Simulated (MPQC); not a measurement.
**H2 (SMILES [H][H]): levels of theory compared**

We compute a comparison of 5 runs (HF/STO-3G, B3LYP/6-31G*, Slater/6-311G*, B3LYP/cc-pVTZ, B3PW91/cc-pVQZ) of H2. 

The results are computed with MPQC 2.3.1.

**Experimental background.**

H₂ is two protons held by a single σ bond made of one electron pair, and its light nuclei make zero-point motion and isotopic mass matter in almost every measured energy. Coulomb explosion imaging of a supersonic jet gives an equilibrium distance of 1.34 a.u., from a Morse fit to the measured potential [9]. This is unusually short against the accepted value of about 1.4 a.u. and is a poor test of a calculated bond length.

The strength of the bond has been measured very precisely in D₂. Laser spectroscopy of a supersonic beam gives an adiabatic ionization energy of 124745.39374 ± 0.00003 cm⁻¹ between rovibrational ground levels, and a thermochemical cycle then gives D₀ = 36748.36228 ± 0.00003 cm⁻¹ for the centroid of the N = 0 level [5]. The static well depth of D₂ is greater than D₀ by the zero-point energy, roughly 0.19 eV. The static adiabatic ionization energy lies above the measured one by roughly 0.09 eV, because the ion is more weakly bound and has less zero-point energy.

Rotation of H₂ appears in the Raman spectrum of para-enriched gas at about 3 bar and room temperature, with lines at 355 (J = 0→2), 586 (1→3), 812 (2→4) and 1032 cm⁻¹ (3→5) [6]. High in the ground-state well, the v = 11 levels of H₂ with J = 1, 3, 4 and 5 lie at 32937.7554 ± 0.0016, 33186.4791 ± 0.0016, 33380.1025 ± 0.0033 and 33615.5371 ± 0.0018 cm⁻¹ above v = 0, J = 0; they were extracted from two-photon EF–X transitions using known EF level energies [7]. They test the anharmonic part of the potential, not a harmonic frequency.

Electronic excitation weakens the bond. In VUV absorption of D₂, the B state has its v = 0 and v = 1 levels (J = 0) at 90633.47 and 91575.79 cm⁻¹ above the ground level, each ± 0.03 cm⁻¹ [4], a much smaller vibrational spacing than in the ground state. The C ¹Πᵤ⁻ level with v = 0, J = 1 lies at 99424.672 ± 0.006 cm⁻¹, an earlier laser value quoted in [4]. The Q(1) line of the D–X (0,0) band of D₂ is at 113162.66 ± 0.06 cm⁻¹ [8].

Electron energy loss shows broader envelopes. Fits averaged over beam energies of 14–25 keV put the main excitation peak at 12.67 ± 0.02 eV in H₂ and 12.80 ± 0.04 eV in D₂, for gas at about 30 K [2]. A fit with three excitation peaks at 18.6 keV, on gas with 96 % D₂, gives 11.793 ± 0.020, 12.730 ± 0.005 and 14.875 ± 0.011 eV [3]. The two D₂ values near 12.8 eV are not the same quantity: the first is the only excitation peak in its fit, the second is one of three.

The closed shell interacts only weakly with rare gases. At room temperature, the second virial coefficient of the deuteron shielding of dilute D₂, after subtraction of an estimated bulk susceptibility term, is −0.55 ± 0.20 in He, 0.27 ± 0.09 in Ne and −3.78 ± 0.62 ppm mL/mol in Ar [1].

Sources

[1] "Weak intermolecular interactions in gas-phase NMR" (2011, arXiv:1107.5261)
[2] "Electron scattering on hydrogen and deuterium molecules at 14-25 keV by the "Troitsk nu-mass" experiment" (2016, arXiv:1603.04243)
[3] "Precision measurement of the electron energy-loss function in tritium and deuterium gas for the KATRIN experiment" (2021, arXiv:2105.06930)
[4] "VUV Fourier-transform absorption study of the Lyman and Werner bands in D2" (2012, arXiv:1204.3024)
[5] "Improved Ionization and Dissociation Energies of the Deuterium Molecule" (2022, arXiv:2202.00532)
[6] "Reconversion of Parahydrogen Gas in Surfactant-Coated Glass NMR Tubes" (2023, doi:10.3390/molecules28052329)
[7] "Precision measurements and test of molecular theory in highly excited vibrational states of H2 (v = 11)" (2016, doi:10.1007/s00340-016-6570-1)
[8] "VUV Spectroscopic Study of the D^1\Pi State of Molecular Deuterium" (2013, arXiv:1301.0415)
[9] "Determination of the He-He, Ne-Ne, Ar-Ar, and H$_{2}$ interaction potential by wave function imaging" (2018, arXiv:1802.02787)

This is context; the session makes no direct comparison.

## (1) Starting point

H2 has 2 atoms, charge 0, and is taken as a singlet. SMILES: `[H][H]`. The shape is that of a PBE0-D4/def2-TZVP optimisation.

Bond lengths: H1–H2 0.746 Å.

## (2) Energy and forces at HF/STO-3G (run 1)

job.in

```
molecule<Molecule>: (
  symmetry = c1
  unit = angstrom
  { atoms geometry } = {
    H  [ 0.319300    -0.099200     0.165500 ]
    H  [ -0.319300     0.099200    -0.165500 ]
  }
)
basis<GaussianBasisSet>: (
  name = "STO-3G"
  molecule = $:molecule
  basisdir = "."
  puream = yes
)
mpqc: (
  checkpoint = no
  savestate = no
  restart = no
  do_energy = yes
  do_gradient = yes
  optimize = no
  mole<CLHF>: (
    molecule = $:molecule
    basis = $:basis
    total_charge = 0
    memory = 1000000000
    print_evals = yes
    print_npa = yes
    maxiter = 120
    value_accuracy = 1e-08
    guess_wavefunction<CLHF>: (
      molecule = $:molecule
      total_charge = 0
      memory = 1000000000
      value_accuracy = 1e-3
      basis<GaussianBasisSet>: (
        name = "STO-3G"
        molecule = $:molecule
      )
    )
  )
)
```

The basis set STO-3G is read from a file made from the Basis Set Exchange's data (not shown).

The run is started by

```sh
$ mpqc job.in > job.out
```

Log:

```text
MPQC: Massively Parallel Quantum Chemistry
                                   Version 2.3.1

  Using IntegralV3 by default for molecular integrals evaluation

      CLSCF::init: total charge = 0

      docc = [ 1 ]
      nbasis = 2

  CLSCF::init: total charge = 0

  docc = [ 1 ]
  nbasis = 2

  Molecular formula H2

  MPQC options:
    matrixkit     = <ReplSCMatrixKit>
    restart       = no
    checkpoint    = no
    savestate     = no
    do_energy     = yes
    do_gradient   = yes
    optimize      = no
    write_pdb     = no
    print_mole    = yes
    print_timings = yes

  SCF::compute: energy accuracy = 1.0000000e-08

  nuclear repulsion energy =    0.7092142924

[... 6 lines left out ...]
      nuclear repulsion energy =    0.7092142924
[... 11 lines left out ...]
      iter     2 energy =   -1.1164055718 delta = 1.43329e-16
[... 16 lines left out ...]
  iter     1 energy =   -1.1164055719 delta = 6.03918e-01
[... 9 lines left out ...]
  total scf energy =   -1.1164055719
[... 8 lines left out ...]
  Gradient of the MolecularEnergy:
[... 72 lines left out ...]
  input:                      0.01 0.01
```

Run time: 0.08 s. Hardware: 1 thread of Arm Neoverse V2, shared host.

## (3) Energy and gradient at B3LYP/6-31G(d) (spherical functions) (run 2)

job.in

```
molecule<Molecule>: (
    symmetry = c1
    unit = angstrom
    { atoms geometry } = {
        H  [ 0.319300      -0.099200       0.165500 ]
        H  [ -0.319300       0.099200      -0.165500 ]
    }
)
basis<GaussianBasisSet>: (
    name = "6-31G*"
    molecule = $:molecule
    basisdir = "."
    puream = yes
)
mpqc: (
    checkpoint = no
    savestate = no
    restart = no
    do_energy = yes
    do_gradient = yes
    optimize = no
    mole<CLKS>: (
        molecule = $:molecule
        basis = $:basis
        total_charge = 0
        memory = 1000000000
        print_evals = yes
        print_npa = yes
        maxiter = 120
        value_accuracy = 1e-08
        functional<StdDenFunctional>: ( name = "B3LYP" )
        integrator<RadialAngularIntegrator>: ( grid = xfine )
        guess_wavefunction<CLHF>: (
            molecule = $:molecule
            total_charge = 0
            memory = 1000000000
            value_accuracy = 1e-3
            basis<GaussianBasisSet>: (
                name = "MINI (Huzinaga)"
                molecule = $:molecule
            )
        )
    )
)
```

The basis set 6-31G* is read from a file made from the Basis Set Exchange's data (not shown).

The run is started by

```sh
$ mpqc job.in > job.out
```

Log:

```text
MPQC: Massively Parallel Quantum Chemistry
                                   Version 2.3.1

  Using IntegralV3 by default for molecular integrals evaluation

      CLSCF::init: total charge = 0

      docc = [ 1 ]
      nbasis = 2

  CLSCF::init: total charge = 0

  docc = [ 1 ]
  nbasis = 4

  Molecular formula H2

  MPQC options:
    matrixkit     = <ReplSCMatrixKit>
    restart       = no
    checkpoint    = no
    savestate     = no
    do_energy     = yes
    do_gradient   = yes
    optimize      = no
    write_pdb     = no
    print_mole    = yes
    print_timings = yes

  SCF::compute: energy accuracy = 1.0000000e-08

  nuclear repulsion energy =    0.7092142924

[... 18 lines left out ...]
      iter     2 energy =   -1.0863757783 delta = 2.86658e-16
[... 16 lines left out ...]
  Integrated electron density error = 0.000005994638
  iter     1 energy =   -1.1324007454 delta = 1.82580e-01
  Integrated electron density error = 0.000008055255
[... 1 line left out ...]
  Integrated electron density error = -0.000000110504
[... 1 line left out ...]
  Integrated electron density error = 0.000000000538
  iter     4 energy =   -1.1754748547 delta = 1.36571e-04
  Integrated electron density error = 0.000000000022
[... 11 lines left out ...]
  total scf energy =   -1.1754748531
[... 3 lines left out ...]
  Integrated electron density error = -0.000000000917
[... 5 lines left out ...]
  Gradient of the MolecularEnergy:
[... 89 lines left out ...]
  input:                      0.01 0.01
```

It took 0.2 s on 1 thread of Arm Neoverse V2, shared host.

Run 3 isn't shown in full; the table further down has it.

## (4) Energy and gradient at B3LYP/cc-pVTZ (run 4)

input.in

```
% emacs should use -*- KeyVal -*- mode
molecule<Molecule>: (
   symmetry = c1
   unit = bohr
   { atoms geometry } = {
      H  [ 0.60338955    -0.18746083     0.31274967 ]
      H  [ -0.60338955     0.18746083    -0.31274967 ]
   }
)
basis<GaussianBasisSet>: (
   name = "cc-pVTZ"
   molecule = $:molecule
   basisdir = "."
   puream = yes
)
mpqc: (
   checkpoint = no
   savestate = no
   restart = no
   do_energy = yes
   do_gradient = yes
   optimize = no
   mole<CLKS>: (
      molecule = $:molecule
      basis = $:basis
      total_charge = 0
      memory = 1000000000
      print_evals = yes
      print_npa = yes
      maxiter = 120
      value_accuracy = 1e-08
      functional<StdDenFunctional>: ( name = "B3LYP" )
      integrator<RadialAngularIntegrator>: ( grid = xfine )
      guess_wavefunction<CLHF>: (
         molecule = $:molecule
         total_charge = 0
         memory = 1000000000
         value_accuracy = 1e-3
         basis<GaussianBasisSet>: (
            name = "STO-3G"
            molecule = $:molecule
         )
      )
   )
)
```

The basis set cc-pVTZ is read from a file made from the Basis Set Exchange's data (not shown).

The run is started by

```sh
$ mpqc input.in > input.out
```

Log:

```text
MPQC: Massively Parallel Quantum Chemistry
                                   Version 2.3.1

  Using IntegralV3 by default for molecular integrals evaluation

      CLSCF::init: total charge = 0

      docc = [ 1 ]
      nbasis = 2

  CLSCF::init: total charge = 0

  docc = [ 1 ]
  nbasis = 28

  Molecular formula H2

  MPQC options:
    matrixkit     = <ReplSCMatrixKit>
    restart       = no
    checkpoint    = no
    savestate     = no
    do_energy     = yes
    do_gradient   = yes
    optimize      = no
    write_pdb     = no
    print_mole    = yes
    print_timings = yes

  SCF::compute: energy accuracy = 1.0000000e-08

  nuclear repulsion energy =    0.7092142447

[... 17 lines left out ...]
      iter     1 energy =   -1.1164055686 delta = 6.03918e-01
[... 17 lines left out ...]
  Integrated electron density error = 0.000004640886
[... 1 line left out ...]
  Integrated electron density error = -0.000000259779
  iter     2 energy =   -1.1799526364 delta = 1.60690e-02
  Integrated electron density error = -0.000000263312
[... 1 line left out ...]
  Integrated electron density error = -0.000000000755
[... 1 line left out ...]
  Integrated electron density error = -0.000000000027
  iter     5 energy =   -1.1799918607 delta = 3.35934e-06
  Integrated electron density error = -0.000000000031
[... 12 lines left out ...]
  total scf energy =   -1.1799918607
[... 3 lines left out ...]
  Integrated electron density error = 0.000000000894
[... 5 lines left out ...]
  Gradient of the MolecularEnergy:
[... 89 lines left out ...]
  input:                      0.01 0.01
```

Run time: 1.1 s. Hardware: 1 thread of Arm Neoverse V2, shared host.

## (5) Energy and gradient at B3PW91/cc-pVQZ (run 5)

run.in

```
% H2
memory: 1000000000
basis: cc-pVQZ
gradient: yes
symmetry: c1
optimize: no
checkpoint: no
method: RKS (xc = B3PW91 grid = fine)
molecule: (bohr)
  H      0.60338955    -0.18746083     0.31274967
  H     -0.60338955     0.18746083    -0.31274967
```

The run is started by

```sh
$ mpqc run.in > run.out
```

Log:

```text
MPQC: Massively Parallel Quantum Chemistry
                                   Version 2.3.1

  Using IntegralV3 by default for molecular integrals evaluation

      CLSCF::init: total charge = 0

      docc = [ 1 ]
      nbasis = 2

  CLSCF::init: total charge = 0

  docc = [ 1 ]
  nbasis = 60

  Molecular formula H2

  The following keywords in "run.in" were ignored:
    mpqc:mole:guess_wavefunction:multiplicity
    mpqc:mole:multiplicity

  MPQC options:
    matrixkit     = <ReplSCMatrixKit>
    restart       = no
    checkpoint    = no
    savestate     = no
    do_energy     = yes
    do_gradient   = yes
    optimize      = no
    write_pdb     = no
    print_mole    = yes
    print_timings = yes

  SCF::compute: energy accuracy = 1.0000000e-08

[... 19 lines left out ...]
      iter     1 energy =   -1.1164055686 delta = 6.03918e-01
[... 17 lines left out ...]
  Integrated electron density error = -0.000001214766
[... 1 line left out ...]
  Integrated electron density error = -0.000000374891
  iter     2 energy =   -1.1793923352 delta = 1.93964e-03
  Integrated electron density error = 0.000000001567
[... 1 line left out ...]
  Integrated electron density error = 0.000000001565
[... 1 line left out ...]
  Integrated electron density error = 0.000000002217
  iter     5 energy =   -1.1794182163 delta = 1.90280e-06
  Integrated electron density error = 0.000000002222
[... 5 lines left out ...]
  total scf energy =   -1.1794182163
[... 3 lines left out ...]
  Integrated electron density error = -0.000000001248
[... 5 lines left out ...]
  Gradient of the MolecularEnergy:
[... 89 lines left out ...]
  input:                      0.01 0.01
```

Run time: 2.6 s. Hardware: 1 thread of Arm Neoverse V2, shared host.

## (6) All runs side by side

| run | level | starting guess | integration grid | task | energy (Eh) | HOMO energy (eV) | LUMO energy (eV) | HOMO–LUMO gap (eV) | wall time |
| --- | --- | --- | --- | --- | --- | --- | --- | --- | --- |
| 1 | HF/STO-3G | STO-3G | – | gradient | -1.116406 | -15.67 | 18.09 | 33.77 | 0.08 s |
| 2 | B3LYP/6-31G* (spherical functions) | MINI (Huzinaga) | xfine | gradient | -1.175475 | -11.79 | 2.70 | 14.49 | 0.2 s |
| 3 | Slater/6-311G* | program's own | medium | energy | -1.040455 | -9.05 | 2.00 | 11.04 | 0.12 s |
| 4 | B3LYP/cc-pVTZ | STO-3G | xfine | gradient | -1.179992 | -11.79 | 1.56 | 13.36 | 1.1 s |
| 5 | B3PW91/cc-pVQZ | program's own | fine | gradient | -1.179418 | -11.74 | 1.62 | 13.37 | 2.6 s |

## (7) Summary of results

| quantity | value |
| --- | --- |
| run 5: total energy | -1.17942 Eh |
| run 5: HOMO energy | -11.74 eV |
| run 5: LUMO energy | 1.62 eV |
| run 5: HOMO–LUMO gap | 13.37 eV |
| run 5: largest force on an atom | 0.091 eV/Å |

The HOMO–LUMO gap runs from 11.04 eV (Slater/6-311G*) to 33.77 eV (HF/STO-3G). Basis or surroundings differ between these two runs. Totals of different functionals can't be ranked against each other. All runs together took 4.1 s, the longest 2.6 s.
